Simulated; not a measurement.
# SrO: energies, forces and stress near the listed structure

How do energy, forces, pressure and gap of SrO change under moves of single atoms, distortions that keep the symmetry, other functionals? Each case is one self-consistent run.

Program: an electronic-structure code. Level of theory: DFT PBE, scalar-relativistic, plane waves, PAW. These are calculated values, not measurements.

**1. The starting structure**

It takes space group P6_3/mmc (No. 194, hexagonal). Conventional cell: a = 3.553 Å, b = 3.553 Å, c = 6.217 Å, α = 90.00°, β = 90.00°, γ = 120.00°. Sr (site symmetry -6m2) is surrounded by 6 O at 2.57 Å. O (site symmetry -3m) is surrounded by 6 Sr at 2.57 Å.

Structure file:

```xyz
4
Lattice="3.5533 0.0000 0.0000 -1.7766 3.0772 0.0000 0.0000 0.0000 6.2173" Properties=species:S:1:pos:R:3 pbc="T T T"
Sr    0.0000    2.0515    1.5543
Sr    1.7766    1.0257    4.6630
O     0.0000    0.0000    0.0000
O     0.0000    0.0000    3.1087
```

The structure comes from the Materials Project (structure only).

**2. A change within the space group**

Against the listed cell: strain xx, yy, zz, yz, xz, xy = +0.5, +0.5, -1.0, +0.0, +0.0, +0.0 %.

The input, input.yaml:

```yaml
crystal:
  lattice:
    - [3.5725824445, 0.0, 0.0]
    - [-1.7862912223, 3.0939471541, 0.0]
    - [0.0, 0.0, 6.1578043809]
  atoms:
    - { symbol: Sr, position: [0.33333333, 0.66666667, 0.25] }
    - { symbol: Sr, position: [0.66666667, 0.33333333, 0.75] }
    - { symbol: O, position: [0.0, 0.0, 0.0] }
    - { symbol: O, position: [0.0, 0.0, 0.5] }
basis:
  ecutwfc: 420
kpoints:
  mp_grid: { grid: [9, 9, 6] }
hamiltonian:
  xc: pbe
scf:
  occupations: { method: gaussian, width: 0.02 }
output:
  forces: true
  stress: true
  eigenvalues: true
```

Command:

```sh
$ dft run input.yaml --threads 1 --pin off --max-ram 1331MiB --backend cpu --events-out ev --progress --plain --runs-dir out
```

Log, shortened:

```text
Warning: RAYON_NUM_THREADS=1 ignored (pool sized by the plan → 1); use --threads N
[...]
Pseudopotentials: kind: paw
Pseudopotential: Sr, paw, valence charge 10, recommended cutoff 420 eV (normal), Sr.paw
Pseudopotential: O, paw, valence charge 6, recommended cutoff 420 eV (normal), O.paw
Functional definition: PBE
[...]
Crystal: 4 atoms, lattice volume = 68.065 Å³
Basis set: ecut = 420 eV, 1299 PW (Γ), exchange–correlation on 48×48×90 points (8 copies of the dense FFT grid, shifted against one another)
Bands: 20, of which v1, the nominal top of the filled ones, is band 16 counted from 1 (15 counted from 0)
Symmetry: 24 space group operations
Space group: P63/mmc (ITA 194), of the structure as read, at distance tolerance 4.1e-5 Å
k-points: 48 of 486
[...]
SCF iter   1: F=—  HF=-8228.886100 eV  |F-HF|=—  |Δ(HF+E_count)|=         —  Δρ=1.87e-3  dr2=2.09e-3  ethr=1.77e-3  ⟨swp⟩=9.7  Hψ=6371  notcnv=0
[...]
SCF iter   6: F=-8228.887550 eV  HF=-8228.887550 eV  |F-HF|=1.01e-8  |Δ(HF+E_count)|=   1.31e-7  Δρ=3.97e-6  dr2=9.38e-9  ethr=3.13e-10  ⟨swp⟩=4.7  Hψ=5191  notcnv=0
[...]
SCF converged after 6 iterations
Free energy (F): -8228.887550 eV
[...]
E sigma→0 (E₀):  -8228.887550 eV
Fermi energy:    10.039509 eV
[...]
--- Forces (eV/Å), atoms counted from 1 ---
  atom   1  Sr    -0.00000000     0.00000000     0.00000000
  atom   2  Sr    -0.00000000     0.00000000    -0.00000000
  atom   3  O      0.00000000     0.00000000     0.00000000
  atom   4  O      0.00000000     0.00000000     0.00000000
[...]
--- Stress (GPa, compression-positive) ---
        0.645452      -0.000000       0.000000
       -0.000000       0.645452      -0.000000
        0.000000      -0.000000       3.139164
  P = ⅓ Tr σ = 1.4767 GPa (14.767 kbar)
--- Band table (eV; the first three rows and the last of 48) ---
  k-point 0: bands = ["-24.4275", "-24.3139", "-8.5695", "-7.0552", "-6.1139", "-6.1139", "-6.0679", "-6.0555", "-6.0555", "-4.6406", "5.7687", "7.4232", "7.4232", "7.6737", "7.6737", "8.5370", "11.5420", "13.4923", "13.7287", "14.6926"]
[...]
```

Run time: 1.3 s. Hardware: 1 thread of an x86-64 CPU, shared host; peak memory 0.39 GiB.

**3. Changed: starting moments, mp_grid.grid [6, 6, 4], spin_polarized true**

The input, input.yaml:

```yaml
crystal:
  lattice:
    - [3.5725824445, 0.0, 0.0]
    - [-1.7862912223, 3.0939471541, 0.0]
    - [0.0, 0.0, 6.1578043809]
  atoms:
    - { symbol: Sr, position: [0.33333333, 0.66666667, 0.25], spin: 0.2 }
    - { symbol: Sr, position: [0.66666667, 0.33333333, 0.75], spin: 0.2 }
    - { symbol: O, position: [0.0, 0.0, 0.0], spin: 0.2 }
    - { symbol: O, position: [0.0, 0.0, 0.5], spin: 0.2 }
basis:
  ecutwfc: 420
kpoints:
  mp_grid: { grid: [6, 6, 4] }
hamiltonian:
  xc: pbe
scf:
  occupations: { method: gaussian, width: 0.02 }
output:
  forces: true
  eigenvalues: true
  stress: true
magnetization:
  spin_polarized: true
```

Command:

```sh
$ dft run input.yaml --threads 1 --pin off --max-ram 1331MiB --backend cpu --events-out ev --progress --plain --runs-dir out
```

Log, shortened:

```text
Warning: RAYON_NUM_THREADS=1 ignored (pool sized by the plan → 1); use --threads N
[...]
[... 4 set-up lines as earlier in the session ...]
[...]
Crystal: 4 atoms, lattice volume = 68.065 Å³
Basis set: ecut = 420 eV, 1299 PW (Γ), exchange–correlation on 48×48×90 points (8 copies of the dense FFT grid, shifted against one another)
Bands: 21, of which v1, the nominal top of the filled ones, is band 16 counted from 1 (15 counted from 0)
[... 2 set-up lines as earlier in the session ...]
Magnetic group: BNS 194.263 (UNI 1493), of the structure as read, at distance tolerance 4.1e-5 Å
k-points: 21 of 144
[...]
Starting moments: Σ|m| = 0.8 μB on 4 of 4 sites
[...]
WARN: the starting moments were not kept: the SCF closed with an absolute magnetisation of 4.7e-6 μB, where they sum to 0.8 μB in size (4 sites). That is at most 0.1 of that sum. Measured as dr2_m measures the in/out step, that magnetisation stands 6.0e-12 eV from none, at or under the [...]
SCF converged after 13 iterations
Magnetization: 0.0000 μB (16.0000 up, 16.0000 down)
Absolute magnetization: 0.0000 μB (∫|ρ↑−ρ↓|, with the PAW one-centre terms)
Spin contamination: 0.0000 ħ² per cell (⟨S²⟩ above its minimum at these occupations)
Per-site moments (μB) at R_I (Å): [(2.40387114896003e-7, 1.0616854221486502), (2.4038711495921813e-7, 1.0616854221486502), (-1.0596487695570188e-6, 1.0616854221486502), (-1.059648769609741e-6, 1.0616854221486502)]
Free energy (F): -8228.887629 eV
[...]
E sigma→0 (E₀):  -8228.887629 eV
Fermi energy:    10.039643 eV
[...]
--- Forces (eV/Å), atoms counted from 1 ---
  atom   1  Sr     0.00000000    -0.00000000     0.00000000
  atom   2  Sr    -0.00000000     0.00000000    -0.00000000
  atom   3  O      0.00000000    -0.00000000     0.00000000
  atom   4  O      0.00000000     0.00000000     0.00000000
[...]
--- Stress (GPa, compression-positive) ---
        0.645861      -0.000000       0.000000
       -0.000000       0.645861      -0.000000
        0.000000      -0.000000       3.141131
  P = ⅓ Tr σ = 1.4776 GPa (14.776 kbar)
--- Band table (eV; the first three rows and the last of 42) ---
[... band rows left out ...]
[...]
```

It took 1.7 s on 1 thread of an x86-64 CPU, shared host; peak memory 0.37 GiB.

```csv
run,ending,energy change,pressure (GPa),gap (eV),force (eV/Å),cycles,time
step 2,converged,0,1.5,3.01,0.00,6,1.3 s
variant,converged,0.0 meV/atom,1.5,3.01,0.00,13,1.7 s
```

With the changed spin polarisation and k-point mesh the energy stays within 0.5 meV/atom: no moment survives, so both runs end on the same non-magnetic state.

**4. A single atom displaced**

Against the listed cell: atom 3 (O) moved by 0.38 Å.

The input, input.yaml:

```yaml
crystal:
  lattice:
    - [3.5532880902, 0.0, 0.0]
    - [-1.7766440451, 3.0772377531, 0.0]
    - [0.0, 0.0, 6.21730398]
  atoms:
    - { symbol: Sr, position: [0.33333333, 0.66666667, 0.25] }
    - { symbol: Sr, position: [0.66666667, 0.33333333, 0.75] }
    - { symbol: O, position: [0.1055360529, 0.0, 0.0] }
    - { symbol: O, position: [0.0, 0.0, 0.5] }
basis:
  ecutwfc: 420
kpoints:
  mp_grid: { grid: [9, 9, 6] }
hamiltonian:
  xc: pbe
scf:
  occupations: { method: gaussian, width: 0.02 }
output:
  forces: true
  stress: true
  eigenvalues: true
```

Command:

```sh
$ dft run input.yaml --threads 1 --pin off --max-ram 1331MiB --backend cpu --events-out ev --progress --plain --runs-dir out
```

Log, shortened:

```text
Warning: RAYON_NUM_THREADS=1 ignored (pool sized by the plan → 1); use --threads N
[...]
[... 4 set-up lines as earlier in the session ...]
[...]
Crystal: 4 atoms, lattice volume = 67.982 Å³
Basis set: ecut = 420 eV, 1299 PW (Γ), exchange–correlation on 48×48×90 points (8 copies of the dense FFT grid, shifted against one another)
Bands: 20, of which v1, the nominal top of the filled ones, is band 16 counted from 1 (15 counted from 0)
Symmetry: 2 space group operations
Space group: C2 (ITA 5), of the structure as read, at distance tolerance 4.1e-5 Å
k-points: 140 of 486 (time reversal used)
[...]
SCF iter   1: F=—  HF=-8228.698363 eV  |F-HF|=—  |Δ(HF+E_count)|=         —  Δρ=1.97e-3  dr2=2.52e-3  ethr=1.77e-3  ⟨swp⟩=9.9  Hψ=19139  notcnv=0
[...]
SCF iter   7: F=-8228.699373 eV  HF=-8228.699373 eV  |F-HF|=2.06e-9  |Δ(HF+E_count)|=   1.45e-7  Δρ=5.76e-6  dr2=1.58e-8  ethr=3.13e-10  ⟨swp⟩=4.4  Hψ=14362  notcnv=0
[...]
SCF converged after 7 iterations
Free energy (F): -8228.699373 eV
[...]
E sigma→0 (E₀):  -8228.699373 eV
Fermi energy:    9.925670 eV
[...]
--- Forces (eV/Å), atoms counted from 1 ---
  atom   1  Sr     0.62474865    -0.27907280     0.44334239
  atom   2  Sr     0.62474865     0.27907280    -0.44334239
  atom   3  O     -1.09006931     0.00000000     0.00000000
  atom   4  O     -0.15936655     0.00000000     0.00000000
[...]
--- Stress (GPa, compression-positive) ---
        3.514095       0.000000       0.000000
        0.000000       3.418943      -2.434921
        0.000000      -2.434922       3.776613
  P = ⅓ Tr σ = 3.5699 GPa (35.699 kbar)
--- Band table (eV; the first three rows and the last of 140) ---
  k-point 0: bands = ["-24.3806", "-24.2685", "-8.7114", "-7.1453", "-6.0943", "-6.0813", "-6.0394", "-5.9923", "-5.9433", "-4.4466", "5.7858", "7.4196", "7.4756", "7.6594", "7.6678", "8.3564", "11.4949", "13.2667", "13.7114", "14.7290"]
[...]
```

It took 6.2 s on 1 thread of an x86-64 CPU, shared host; peak memory 0.51 GiB.

**5. Changed: starting moments, occupations.method tetrahedron_uncorrected, spin_polarized true, width left out**

The input, input.yaml:

```yaml
crystal:
  lattice:
    - [3.5532880902, 0.0, 0.0]
    - [-1.7766440451, 3.0772377531, 0.0]
    - [0.0, 0.0, 6.21730398]
  atoms:
    - { symbol: Sr, position: [0.33333333, 0.66666667, 0.25], spin: 1.0 }
    - { symbol: Sr, position: [0.66666667, 0.33333333, 0.75], spin: 1.0 }
    - { symbol: O, position: [0.1055360529, 0.0, 0.0], spin: 4.0 }
    - { symbol: O, position: [0.0, 0.0, 0.5], spin: 4.0 }
basis:
  ecutwfc: 420
kpoints:
  mp_grid: { grid: [9, 9, 6] }
hamiltonian:
  xc: pbe
scf:
  occupations: { method: tetrahedron_uncorrected }
output:
  forces: true
  eigenvalues: true
  stress: true
magnetization:
  spin_polarized: true
```

Command:

```sh
$ dft run input.yaml --threads 1 --pin off --max-ram 1331MiB --backend cpu --events-out ev --progress --plain --runs-dir out
```

Log, shortened:

```text
Warning: RAYON_NUM_THREADS=1 ignored (pool sized by the plan → 1); use --threads N
[...]
[... 4 set-up lines as earlier in the session ...]
[...]
Crystal: 4 atoms, lattice volume = 67.982 Å³
Basis set: ecut = 420 eV, 1299 PW (Γ), exchange–correlation on 48×48×90 points (8 copies of the dense FFT grid, shifted against one another)
Bands: 26, of which v1, the nominal top of the filled ones, is band 16 counted from 1 (15 counted from 0)
[... 2 set-up lines as earlier in the session ...]
Magnetic group: BNS 5.13 (UNI 20), of the structure as read, at distance tolerance 4.1e-5 Å
k-points: 140 of 486 (time reversal used)
[...]
Starting moments: Σ|m| = 10 μB on 4 of 4 sites
[...]
WARN: the starting moments were not kept: the SCF closed with an absolute magnetisation of 2.3e-6 μB, where they sum to 10 μB in size (4 sites). That is at most 0.1 of that sum. Measured as dr2_m measures the in/out step, that magnetisation stands 1.1e-12 eV from none, at or under the [...]
SCF converged after 15 iterations
Magnetization: 0.0000 μB (16.0000 up, 16.0000 down)
Absolute magnetization: 0.0000 μB (∫|ρ↑−ρ↓|, with the PAW one-centre terms)
Spin contamination: 0.0000 ħ² per cell (⟨S²⟩ above its minimum at these occupations)
Per-site moments (μB) at R_I (Å): [(1.3946469149064987e-7, 0.9614604292172726), (1.3946469141043392e-7, 0.9614604292172726), (-4.5191813635141497e-7, 0.9614604292172726), (-3.4262393789723174e-7, 1.0617006406940452)]
Free energy (F): -8228.699373 eV
[...]
E sigma→0 (E₀):  -8228.699373 eV
Fermi energy:    8.356394 eV
[...]
--- Forces (eV/Å), atoms counted from 1 ---
  atom   1  Sr     0.62472271    -0.27906813     0.44332931
  atom   2  Sr     0.62472271     0.27906813    -0.44332931
  atom   3  O     -1.09007813     0.00000000     0.00000000
  atom   4  O     -0.15936828     0.00000000     0.00000000
[...]
--- Stress (GPa, compression-positive) ---
        3.513905       0.000000       0.000000
        0.000000       3.418687      -2.434898
        0.000000      -2.434898       3.776299
  P = ⅓ Tr σ = 3.5696 GPa (35.696 kbar)
--- Band table (eV; the first three rows and the last of 280) ---
[... band rows left out ...]
[...]
```

Wall time 25 s (1 thread of an x86-64 CPU, shared host); peak memory 0.7 GiB.

```csv
run,ending,energy change,pressure (GPa),gap (eV),force (eV/Å),cycles,time
step 4,converged,0,3.6,3.14,1.09,7,6.2 s
variant,converged,0.0 meV/atom (σ→0),3.6,3.14,1.09,15,25 s
```

With the changed spin polarisation and smearing the energy stays within 0.5 meV/atom: no moment survives, so both runs end on the same non-magnetic state.

**6. Another functional, on a distorted cell: r2SCAN**

Against the listed cell: strain xx, yy, zz, yz, xz, xy = +2.5, +2.5, +4.0, +0.0, +0.0, +0.0 %.

The input, input.yaml:

```yaml
crystal:
  lattice:
    - [3.6403791813, 0.0, 0.0]
    - [-1.8201895906, 3.1526608504, 0.0]
    - [0.0, 0.0, 6.4629496602]
  atoms:
    - { symbol: Sr, position: [0.33333333, 0.66666667, 0.25] }
    - { symbol: Sr, position: [0.66666667, 0.33333333, 0.75] }
    - { symbol: O, position: [0.0, 0.0, 0.0] }
    - { symbol: O, position: [0.0, 0.0, 0.5] }
basis:
  ecutwfc: 500
kpoints:
  mp_grid: { grid: [9, 9, 6] }
hamiltonian:
  xc: r2scan
scf:
  occupations: { method: gaussian, width: 0.02 }
output:
  forces: true
  stress: true
  eigenvalues: true
```

Command:

```sh
$ dft run input.yaml --threads 1 --pin off --max-ram 1331MiB --backend cpu --events-out ev --progress --plain --runs-dir out
```

Log, shortened:

```text
Warning: RAYON_NUM_THREADS=1 ignored (pool sized by the plan → 1); use --threads N
[...]
[... 1 set-up line as earlier in the session ...]
Pseudopotential: Sr, paw, valence charge 10, recommended cutoff 500 eV (meta_gga), Sr.paw
Pseudopotential: O, paw, valence charge 6, recommended cutoff 500 eV (meta_gga), O.paw
Functional definition: r2SCAN
[...]
Crystal: 4 atoms, lattice volume = 74.175 Å³
Basis set: ecut = 500 eV, 1919 PW (Γ), exchange–correlation on 108×108×192 points (64 copies of the dense FFT grid, shifted against one another)
Bands: 20, of which v1, the nominal top of the filled ones, is band 16 counted from 1 (15 counted from 0)
[... 1 set-up line as earlier in the session ...]
Space group: P63/mmc (ITA 194), of the structure as read, at distance tolerance 4.2e-5 Å
k-points: 48 of 486
[...]
SCF converged after 7 iterations
Free energy (F): -8253.586309 eV
[...]
E sigma→0 (E₀):  -8253.586309 eV
Fermi energy:    8.784467 eV
[...]
--- Forces (eV/Å), atoms counted from 1 ---
  atom   1  Sr     0.00000000    -0.00000000     0.00000000
  atom   2  Sr    -0.00000000     0.00000000     0.00000000
  atom   3  O      0.00000000    -0.00000000     0.00000000
  atom   4  O      0.00000000     0.00000000     0.00000000
[...]
--- Stress (GPa, compression-positive) ---
       -5.688346      -0.000000       0.000000
       -0.000000      -5.688346       0.000000
        0.000000       0.000000      -9.444000
  P = ⅓ Tr σ = -6.9402 GPa (-69.402 kbar)
--- Band table (eV; the first three rows and the last of 48) ---
  k-point 0: bands = ["-27.0403", "-26.9715", "-10.3210", "-9.0903", "-8.1676", "-8.1676", "-8.1313", "-8.1313", "-8.1208", "-6.9071", "4.7706", "6.3823", "6.3823", "6.5913", "6.5913", "7.1779", "10.3911", "12.4214", "12.7663", "13.7917"]
[...]
```

Run time: 3.3 s. Hardware: 1 thread of an x86-64 CPU, shared host; peak memory 0.57 GiB.

**7. Variant: pseudopotentials.kind nc, pseudopotentials.accuracy standard, eigensolver.kind davidson, ecutwfc left out**

input.yaml: that of step 6 with these lines changed.

```diff
@@ -10,4 +10,2 @@
     - { symbol: O, position: [0.0, 0.0, 0.5] }
-basis:
-  ecutwfc: 500
 kpoints:
@@ -16,7 +14,9 @@
   xc: r2scan
+  pseudopotentials: { kind: nc, accuracy: standard }
 scf:
   occupations: { method: gaussian, width: 0.02 }
+  eigensolver: { kind: davidson }
 output:
   forces: true
+  eigenvalues: true
   stress: true
-  eigenvalues: true
```

Command:

```sh
$ dft run input.yaml --threads 1 --pin off --max-ram 1331MiB --backend cpu --events-out ev --progress --plain --runs-dir out
```

Log, shortened:

```text
Warning: hamiltonian.xc reads the kinetic-energy density τ on the library's norm-conserving files, and those of Sr, O were made for PBE. This build holds files of Sr, O that were made for r²SCAN, which a deck under this functional can read where it names no table [...]
Warning: RAYON_NUM_THREADS=1 ignored (pool sized by the plan → 1); use --threads N
[...]
Pseudopotentials: kind: nc
Pseudopotential: Sr, nc, valence charge 10, recommended cutoff 925.187132 eV (normal), Sr.nc.paw (PseudoDojo's, or run here from an input of PseudoDojo's; its table is named by hamiltonian.pseudopotentials.accuracy)
Pseudopotential: O, nc, valence charge 6, recommended cutoff 1142.878222 eV (normal), O.nc.paw (PseudoDojo's, or run here from an input of PseudoDojo's; its table is named by hamiltonian.pseudopotentials.accuracy)
[... 1 set-up line as earlier in the session ...]
[...]
Crystal: 4 atoms, lattice volume = 74.175 Å³
Basis set: ecut = 1142.878222 eV, 6437 PW (Γ), exchange–correlation on 180×180×288 points (64 copies of the dense FFT grid, shifted against one another)
[...]
SCF iter   8: F=-2803.508907 eV  HF=-2803.508907 eV  |F-HF|=2.16e-8  |Δ(HF+E_count)|=   1.41e-6  Δρ=1.02e-5  dr2=3.30e-8  dr2_τ=8.43e-9  ethr=2.92e-8  ⟨swp⟩=4.1  Hψ=2165  notcnv=0  defer=3
[...]
SCF converged after 8 iterations
Free energy (F): -2803.508907 eV
[...]
E sigma→0 (E₀):  -2803.508907 eV
Fermi energy:    8.781077 eV
[...]
--- Forces (eV/Å), atoms counted from 1 ---
  atom   1  Sr     0.00000000    -0.00000000     0.00000000
  atom   2  Sr    -0.00000000     0.00000000     0.00000000
  atom   3  O     -0.00000000     0.00000000    -0.00000000
  atom   4  O      0.00000000     0.00000000     0.00000000
[...]
--- Stress (GPa, compression-positive) ---
       -6.047801      -0.000000       0.000000
       -0.000000      -6.047801       0.000000
        0.000000       0.000000      -9.860660
  P = ⅓ Tr σ = -7.3188 GPa (-73.188 kbar)
--- Band table (eV; the first three rows and the last of 48) ---
  k-point 0: bands = ["-27.0946", "-27.0274", "-10.5194", "-9.4662", "-8.1928", "-8.1928", "-8.1568", "-8.1568", "-8.1443", "-7.1243", "4.8199", "6.4507", "6.4507", "6.6643", "6.6643", "7.2552", "10.3069", "12.4694", "12.7811"]
[...]
```

Run time: 12 s. Hardware: 1 thread of an x86-64 CPU, shared host; peak memory 0.99 GiB.

```csv
run,ending,energy change,pressure (GPa),gap (eV),force (eV/Å),cycles,time
step 6,converged,-,-6.9,3.21,0.00,7,3.3 s
variant,converged,not comparable,-7.3,3.05,0.00,8,12 s
```

A change of potentials puts the total energy on another scale; the pressure goes from -6.9 to -7.3 GPa and the gap on the mesh goes from 3.21 to 3.05 eV. The cutoff changed too. Cost: 8 SCF cycles against 7, 12 s against 3.3 s.

**8. Results**

| step | case | energy (meV/atom) | pressure (GPa) | largest force (eV/Å) | gap on the mesh (eV) |
| --- | --- | --- | --- | --- | --- |
| 2 | a change within the space group | +0.0 | 1.5 | 0.00 | 3.01 |
| 4 | a single atom displaced | +47.0 | 3.6 | 1.09 | 3.14 |
| 6 | another functional, on a distorted cell: r2SCAN | n/a | -6.9 | 0.00 | 3.21 |

Energies are counted from step 2, with the smearing taken to zero. Other atoms or functionals have another zero of energy (n/a). 

What this shows: Among the distorted cells of the listed formula and level the largest force, 1.09 eV/Å, acts on O3 in step 4. Among the distorted cells of the listed formula and level the gap runs from 3.01 eV to 3.14 eV.

These are semilocal Kohn-Sham gaps, which aren't the measured quantity. Such gaps usually fall short of the measured ones.
